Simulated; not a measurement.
This script for a frozen displacement of one atom of CdPbS₂, space group P4/mmm with the program through its Python package holds a mistake.

The script, `push.py`:
```python
# -*- coding: utf-8 -*-
import dft as az
import numpy as np

SETTINGS = {
    "occupations": "Fixed",
    "tolerance": 1e-09,
    "kgrid": (6, 6, 4),
    "functional": "PBEsol",
}

vectors = np.array([
    [4.091581, 0.0, 0.0],
    [0.0, 4.091581, 0.0],
    [0.0, 0.0, 5.794427],
])
cdpbs2 = (
    az.Lattice.of(vectors)
    .atom("Cd", (0.0, 0.0, 0.0))
    .atom("Pb", (0.5, 0.5, 0.5))
    .atom("S", (0.0, 0.0, 0.5))
    .atom("S", (0.5, 0.5, 0.0))
)

inverse = np.linalg.inv(np.array(cdpbs2.lattice.vectors))
home = np.array(cdpbs2.sites[1].position)
values = np.linspace(-0.02, 0.02, 5)
energies, pulls = [], []
for shift in values:
    moved = cdpbs2.move(1, to=home + shift * inverse[2])
    base = moved.calculation()
    base = base.pseudopotentials("paw")
    base = base.occupations(SETTINGS["occupations"])
    base = base.scf(tolerance=SETTINGS["tolerance"]).kpoints(*SETTINGS["kgrid"])
    base = base.functional(SETTINGS["functional"])
    base = base.forces()
    data = base.run(threads=1).report
    energies.append(data["free_energy_ev"])
    pulls.append(data["forces_ev_ang"][1][2])

print("shift (A)   dE (eV)   force along z (eV/A)")
for shift, e, f in zip(values, energies, pulls):
    print(f"{shift:8.3f} {e - energies[2]:10.5f} {f:12.4f}")
print(f"stiffness from energies {2 * np.polyfit(values, energies, 2)[0]:.3f}, from forces {-np.polyfit(values, pulls, 1)[0]:.3f} eV/A^2")
```

```console
$ python push.py
DeckWarning: basis.ecutwfc = 420 eV, auto-derived from the records' recommended cutoffs: set by Cd (normal level)
RunWarning: iter 1: σ=0 fill of 23 bands saw a band overlap (occupied 9.2683 eV > unoccupied 7.6462 eV) — on an unconverged iterate often a transient of an unconverged empty band; one that stands at the close is told there (band_overlap_at_count); if the run fails to converge, the spectrum is likely genuinely metallic [...]
RunWarning: the bands overlap at the fill by count (23 filled at each k-point of a channel): the highest filled level, 9.271054 eV at k-index 11, stands 1.7583 eV over the lowest empty one, 7.512741 eV at k-index 27, so that a fill of the lowest levels lies lower and no gap is reported. A metal, or a carrier in a [...]
shift (A)   dE (eV)   force along z (eV/A)
  -0.020    0.00050       0.0502
  -0.010    0.00012       0.0250
   0.000    0.00000       0.0000
   0.010    0.00012      -0.0250
   0.020    0.00050      -0.0502
stiffness from energies 2.504, from forces 2.506 eV/A^2
```
(Warnings from the package without file and line, shortened, repeats left out.)

The script ran to its end, but the result can't be trusted. Why?

The fault: fixed occupations, though the bands overlap at this level of theory. The correction:

```diff
--- before
+++ after
@@ -5,3 +5,4 @@
 SETTINGS = {
-    "occupations": "Fixed",
+    "occupations": "fermi_dirac",
+    "width_ev": 0.05,
     "tolerance": 1e-09,
@@ -32,3 +33,3 @@
     base = base.pseudopotentials("paw")
-    base = base.occupations(SETTINGS["occupations"])
+    base = base.occupations(SETTINGS["occupations"], width=SETTINGS["width_ev"])
     base = base.scf(tolerance=SETTINGS["tolerance"]).kpoints(*SETTINGS["kgrid"])
```

With that change:

`python push.py` gives:
```text
DeckWarning: basis.ecutwfc = 420 eV, auto-derived from the records' recommended cutoffs: set by Cd (normal level)
shift (A)   dE (eV)   force along z (eV/A)
  -0.020    0.00043       0.0434
  -0.010    0.00011       0.0217
   0.000    0.00000       0.0000
   0.010    0.00011      -0.0217
   0.020    0.00043      -0.0434
stiffness from energies 2.169, from forces 2.171 eV/A^2
```
(Warnings from the package without file and line.)

Reading the output:
- The mesh is modest for a metal, so energies can be off by several to tens of meV an atom and pressures by half a GPa or more; differences at equal mesh fare better.
- In a metal a curvature from energy changes of a few meV or less hangs on mesh and smearing, in size and even in sign.
- Spin-orbit coupling, which matters for elements this heavy, is left out.
- This cell is a computed structure, which may not be the phase found in nature.
- All periodic images of the atom move with it, so the curvature is one diagonal element of the zone-centre force constants and no normal mode; a positive value doesn't exclude soft modes in which several atoms move.
- Wall time of the script: 27 s on 1 thread of Arm Neoverse V2 (shared host), peak memory 0.47 GiB.
